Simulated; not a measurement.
# SrHg: response to strain

SrHg is deformed so: equal xy, yz and zx engineering shear strains of -1 %. What stress and forces result, by LAPW, PAW and all-electron datasets made for the crystal?

Method: DFT PBEsol, scalar-relativistic.

## Step 1: The structure to begin with

It takes space group Pm-3m (No. 221, cubic). The conventional cell has a = 3.955 Å, b = 3.955 Å, c = 3.955 Å, α = 90.00°, β = 90.00°, γ = 90.00°. Sr (site symmetry m-3m) has 8 Hg at 3.43 Å as nearest neighbours. Hg (site symmetry m-3m) is surrounded by 8 Sr at 3.43 Å.

As a file:

```
CELL_PARAMETERS angstrom
3.95500 0.00000 0.00000
0.00000 3.95500 0.00000
0.00000 0.00000 3.95500
ATOMIC_POSITIONS crystal
Sr 0.50000 0.50000 0.50000
Hg 0.00000 0.00000 0.00000
```

Atoms are numbered in the order of the input: Sr1, Hg2.

## Step 2: After the deformation

Space group Pm-3m before, R-3m after.

## Step 3: All-electron LAPW

input.yaml

```yaml
crystal:
  lattice:
    - [3.955, -0.019775, -0.019775]
    - [-0.019775, 3.955, -0.019775]
    - [-0.019775, -0.019775, 3.955]
  atoms:
    - { symbol: Sr, position: [0.5, 0.5, 0.5] }
    - { symbol: Hg, position: [0.0, 0.0, 0.0] }
kpoints:
  mp_grid: { grid: [8, 8, 8] }
  band_path:
    path:
      - [0.0, 0.0, 0.0]
      - [0.5, 0.0, 0.0]
      - [0.5, -0.5, 0.5]
      - [0.4901240068, -0.5098759932, 0.4901240068]
      - [0.4901240068, 0.4901240068, 0.4901240068]
      - [0.0, 0.0, 0.0]
      - [0.5, -0.5, 0.0]
    npoints: 5
scf:
  occupations: { method: fermi_dirac, width: 0.08 }
hamiltonian:
  xc: pbesol
  pseudopotentials: { kind: all_electron, lapw: { basis_error: 0.001 } }
output:
  forces: true
  stress: true
  eigenvalues: true
```

Run with:

```
dft run input.yaml --threads 1 --pin off --max-ram 3072MiB --backend cpu --events-out ev --progress --plain --runs-dir out
```

What it wrote, shortened:

```text
LAPW: plane waves up to 6.218 Å⁻¹, error target 1.0e-3 eV per atom; small_component_spin mean_spin; Sr in spheres of 1.594 Å, 26 of its electrons in bands, Dirac shells []; Hg in spheres of 1.797 Å, 34 of its electrons in bands, Dirac shells []
[...]
Pseudopotentials: kind: all_electron
Pseudopotential: Sr, LAPW, valence charge 26, Koelling and Harmon's equation, gaussian nucleus
Pseudopotential: Hg, LAPW, valence charge 34, Koelling and Harmon's equation, gaussian nucleus
Functional definition: PBEsol
[...]
Crystal: 2 atoms, lattice volume = 61.860 Å³
Basis set: ecut = 147.2860250308676 eV, 251 PW (Γ), exchange–correlation at level 2
Bands: 36, of which v1, the nominal top of the filled ones, is band 30 counted from 1 (29 counted from 0)
Symmetry: 12 space group operations
Space group: R-3m (ITA 166), of the structure as read, at distance tolerance 4.0e-5 Å
k-points: 65 of 512
[...]
SCF iter   1: F=—  HF=-620152.952911 eV  |F-HF|=—  |Δ(HF+E_count)|=         —  Δρ=7.40e-3  dr2=4.03e-2  ethr=6.71e-5  ⟨swp⟩=3.1  Hψ=14664  notcnv=0
[...]
SCF iter  10: F=-620152.695378 eV  HF=-620152.695378 eV  |F-HF|=8.03e-9  |Δ(HF+E_count)|=   2.24e-7  Δρ=4.01e-6  dr2=1.09e-8  ethr=3.99e-10  ⟨swp⟩=2.1  Hψ=7254  notcnv=0
[...]
NSCF: frozen V_eff on 31 k-points
SCF converged after 10 iterations
Free energy (F): -620152.695378 eV
[...]
E sigma→0 (E₀):  -620152.678449 eV
Entropy (-TS):   -0.033857 eV (-16.929 meV/atom)
Fermi energy:    12.371199 eV
[...]
--- Forces (eV/Å), atoms counted from 1 ---
  atom   1  Sr     0.00000000     0.00000000    -0.00000000
  atom   2  Hg    -0.00000000     0.00000000     0.00000000
[...]
--- Stress (GPa, compression-positive) ---
       -0.917562       0.183149       0.183149
        0.183149      -0.917562       0.183149
        0.183149       0.183149      -0.917562
  P = ⅓ Tr σ = -0.9176 GPa (-9.176 kbar)
--- Band table (eV; the first three rows and the last of 65) ---
[...]
```

Wall time 11 s (1 thread of Intel Xeon 6975P-C (Granite Rapids), shared host); peak memory 0.41 GiB.

Result: pressure -0.92 GPa; no gap.

## Step 4: PAW on the default files

input.yaml

```yaml
crystal:
  lattice:
    - [3.955, -0.019775, -0.019775]
    - [-0.019775, 3.955, -0.019775]
    - [-0.019775, -0.019775, 3.955]
  atoms:
    - { symbol: Sr, position: [0.5, 0.5, 0.5] }
    - { symbol: Hg, position: [0.0, 0.0, 0.0] }
kpoints:
  mp_grid: { grid: [8, 8, 8] }
scf:
  occupations: { method: fermi_dirac, width: 0.08 }
hamiltonian:
  xc: pbesol
  pseudopotentials: { kind: paw }
output:
  forces: true
  stress: true
  eigenvalues: true
  efg: { contact_densities: true }
  write_density: true
  write_potential: true
  elf: true
  volumetric_format: npy
```

Run with:

```
dft run input.yaml --threads 1 --pin off --max-ram 3072MiB --backend cpu --events-out ev --progress --plain --runs-dir out
```

What it wrote, shortened:

```text
Sr, Hg: output.efg is read without spin–orbit coupling, which moves field gradients at and beside such atoms by some per cent and up to a factor of two; PAW files take it under magnetization.noncollinear and magnetization.spin_orbit
[...]
Pseudopotentials: kind: paw
Pseudopotential: Sr, paw, valence charge 10, recommended cutoff 420 eV (normal)
Pseudopotential: Hg, paw, valence charge 20, recommended cutoff 420 eV (normal)
[... 1 set-up line as earlier in the session ...]
[...]
Crystal: 2 atoms, lattice volume = 61.860 Å³
Basis set: ecut = 420 eV, 1213 PW (Γ), exchange–correlation on 54×54×54 points (8 copies of the dense FFT grid, shifted against one another)
Bands: 19, of which v1, the nominal top of the filled ones, is band 15 counted from 1 (14 counted from 0)
[... 2 set-up lines as earlier in the session ...]
k-points: 65 of 512
[...]
  atom   1  Sr     0.00000000     0.00000000    -0.00000000
  atom   2  Hg     0.00000000     0.00000000     0.00000000
[...]
--- Stress (GPa, compression-positive) ---
       -0.916269       0.183141       0.183141
        0.183141      -0.916269       0.183141
        0.183141       0.183141      -0.916269
  P = ⅓ Tr σ = -0.9163 GPa (-9.163 kbar)
--- PAW observables at the nuclei: V_zz in 10²¹ V/m², potentials from the cell's mean, atoms counted from 1 ---
  atom   1  Sr V_zz =    -0.040874   η = 0.0000   by run symmetry: allowed
            electrostatic potential = -5510.969927 V   contact ρ = 400394.670274 e/Å³
  atom   2  Hg V_zz =    +1.322593   η = 0.0000   by run symmetry: allowed
            electrostatic potential = -16789.819101 V   contact ρ = 14111939.959826 e/Å³
--- Band table (eV; the first three rows and the last of 65) ---
  k-point 0: bands = ["-104.9125", "-53.2795", "-53.2706", "-53.2706", "-25.2868", "-7.2406", "-7.2345", "-7.2345", "3.0591", "3.0591", "3.3792", "3.4037", "3.4037", "3.5583", "11.9854", "11.9854", "14.4870", "14.4897", "14.4897"]
[...]
```

Wall time 3.9 s (1 thread of Intel Xeon 6975P-C (Granite Rapids), shared host); peak memory 0.46 GiB.

Result: pressure -0.92 GPa; no gap; Vzz Sr1 -0.04 (η = 0.00), Hg2 1.32 (η = 0.00) (10²¹ V/m²).

The fields are shown in the conventional cell of this run's space group, carried over from its grid by interpolation.

Density in a lattice plane of the grid's cell (edges 5.62 and 6.78 Å, at 0.000 of the third edge), which holds Sr and Hg.

Ten even steps from '0' (0.04 e/Å³) to '9' (17.55 e/Å³):
```
65200000000000000025
21000000000000000001
00000000000000000000
00000000000000000000
00000000000000000000
00000000000000000000
00000000000000000000
10000000000000000000
11100000000000000011
01100000000000000011
11100000000000000011
10000000000000000000
00000000000000000000
00000000000000000000
00000000000000000000
00000000000000000000
00000000000000000000
21000000000000000001
65200000000000000025
97310000000000000137
```
Columns run along the first of these edges and rows up along the second, over one cell in 20 and 20 even steps from the bottom left corner. Atoms in the plane (fractional): Sr at (0.00, 0.50), Hg at (0.00, 0.00).

ELF in the same plane.

Ten even steps from ' ' (0.00) to '@' (0.85):
```
##**++==------::..      ..::------==++**
++++====------::..      ..::------====++
====--------::......  ......::--------==
------------::..............::----------
::::::::::::::::::::::::::::::::::::::::
....    ....::----::::::----::....    ..
##**==..  ..::--------------::..  ..==**
@@@@@@**..  ..--------------..  ..**@@@@
++##@@@@==  ..::----------::..  ==@@@@##
  --@@@@++  ..::----------::..  ++@@@@--
++##@@@@==  ..::----------::..  ==@@@@##
@@@@@@**..  ..--------------..  ..**@@@@
##**==..  ..::--------------::..  ..==**
....    ....::----::::::----::....    ..
::::::::::::::::::::::::::::::::::::::::
------------::..............::----------
====--------::......  ......::--------==
++++====------::..      ..::------====++
##**++==------::..      ..::------==++**
@@##**++------::..      ..::------++**##
```
Columns run along the first of these edges and rows up along the second, over one cell in 20 and 20 even steps from the bottom left corner. Atoms in the plane (fractional): Sr at (0.00, 0.50), Hg at (0.00, 0.00).

Both are smooth fields of the valence electrons: close to the nuclei they are not physical.

## Step 5: All-electron PAW on datasets made for the crystal

Changes to input.yaml since step 4:

```diff
@@ -14,3 +14,3 @@
   xc: pbesol
-  pseudopotentials: { kind: paw }
+  pseudopotentials: { kind: all_electron, datasets: crystal }
 output:
@@ -20,5 +20 @@
   efg: { contact_densities: true }
-  write_density: true
-  write_potential: true
-  elf: true
-  volumetric_format: npy
```

Run with:

```
dft run input.yaml --threads 1 --pin off --max-ram 3072MiB --backend cpu --events-out ev --progress --plain --runs-dir out
```

What it wrote, shortened:

```text
[...]
band count auto-derived: 18 (N_el = 22.0; filled up to band 11; 15 by the electrons, moments and atoms)
Sr, Hg: output.efg is read without spin–orbit coupling, which moves field gradients at and beside such atoms by some per cent and up to a factor of two; PAW files take it under magnetization.noncollinear and magnetization.spin_orbit
[...]
[... 1 set-up line as earlier in the session ...]
Pseudopotential: Sr, paw, valence charge 10, recommended cutoff 260 eV (normal), Koelling and Harmon's equation, gaussian nucleus
Pseudopotential: Hg, paw, valence charge 12, recommended cutoff 260 eV (normal), Koelling and Harmon's equation, gaussian nucleus
[... 1 set-up line as earlier in the session ...]
[...]
Crystal: 2 atoms, lattice volume = 61.860 Å³
Basis set: ecut = 260 eV, 611 PW (Γ), exchange–correlation on 48×48×48 points (8 copies of the dense FFT grid, shifted against one another)
[...]
--- Forces (eV/Å), atoms counted from 1 ---
  atom   1  Sr     0.00000000     0.00000000     0.00000000
  atom   2  Hg    -0.00000000     0.00000000     0.00000000
[...]
--- Stress (GPa, compression-positive) ---
       -0.918132       0.183154       0.183154
        0.183154      -0.918132       0.183154
        0.183154       0.183154      -0.918132
  P = ⅓ Tr σ = -0.9181 GPa (-9.181 kbar)
--- PAW observables at the nuclei: V_zz in 10²¹ V/m², potentials from the cell's mean, atoms counted from 1 ---
  atom   1  Sr V_zz =    -0.041035   η = 0.0000   by run symmetry: allowed
            electrostatic potential = -5509.079402 V   contact ρ = 400460.969594 e/Å³
  atom   2  Hg V_zz =    +1.320844   η = 0.0000   by run symmetry: allowed
            electrostatic potential = -16786.772843 V   contact ρ = 14102965.742801 e/Å³
--- Band table (eV; the first three rows and the last of 65) ---
  k-point 0: bands = ["-23.2933", "-5.2473", "-5.2412", "-5.2412", "5.0525", "5.0525", "5.3732", "5.3973", "5.3973", "5.5516", "13.9787", "13.9787", "16.4794", "16.4819", "16.4819", "17.8216"]
[...]
```

It took 6.4 s on 1 thread of Intel Xeon 6975P-C (Granite Rapids), shared host; peak memory 0.53 GiB.

In short: pressure -0.92 GPa; no gap; Vzz Sr1 -0.04 (η = 0.00), Hg2 1.32 (η = 0.00) (10²¹ V/m²).

## Step 6: Side by side

Stress (GPa, compression positive):

```tsv
method	xx	yy	zz	yz	xz	xy
LAPW	-0.92	-0.92	-0.92	0.18	0.18	0.18
PAW	-0.92	-0.92	-0.92	0.18	0.18	0.18
crystal datasets	-0.92	-0.92	-0.92	0.18	0.18	0.18
```

```
          method  pressure (GPa)  Vzz Sr1 (10²¹ V/m²)  Vzz Hg2 (10²¹ V/m²)  SCF cycles, all passes
            LAPW           -0.92                    –                    –                      10
             PAW           -0.92                -0.04                 1.32                       7
crystal datasets           -0.92                -0.04                 1.32                       8
```

## Step 7: Summary of results

```
                                 quantity                                              value
                                 pressure  LAPW -0.92, PAW -0.92, crystal datasets -0.92 GPa
largest shear or deviatoric stress (LAPW)                                           0.18 GPa
```

The largest part of the stress beyond the pressure is 0.18 GPa in size; the atoms are carried along and not relaxed. No run of the undeformed cell stands beside it, so the pressure holds what the given cell had before the change. PAW: stress within 0.01 GPa of LAPW. Crystal datasets: stress within 0.01 GPa of LAPW. Spin-orbit coupling is left out, though the cell holds Hg; in elements this heavy it can shift bands and gaps by tenths of an eV.
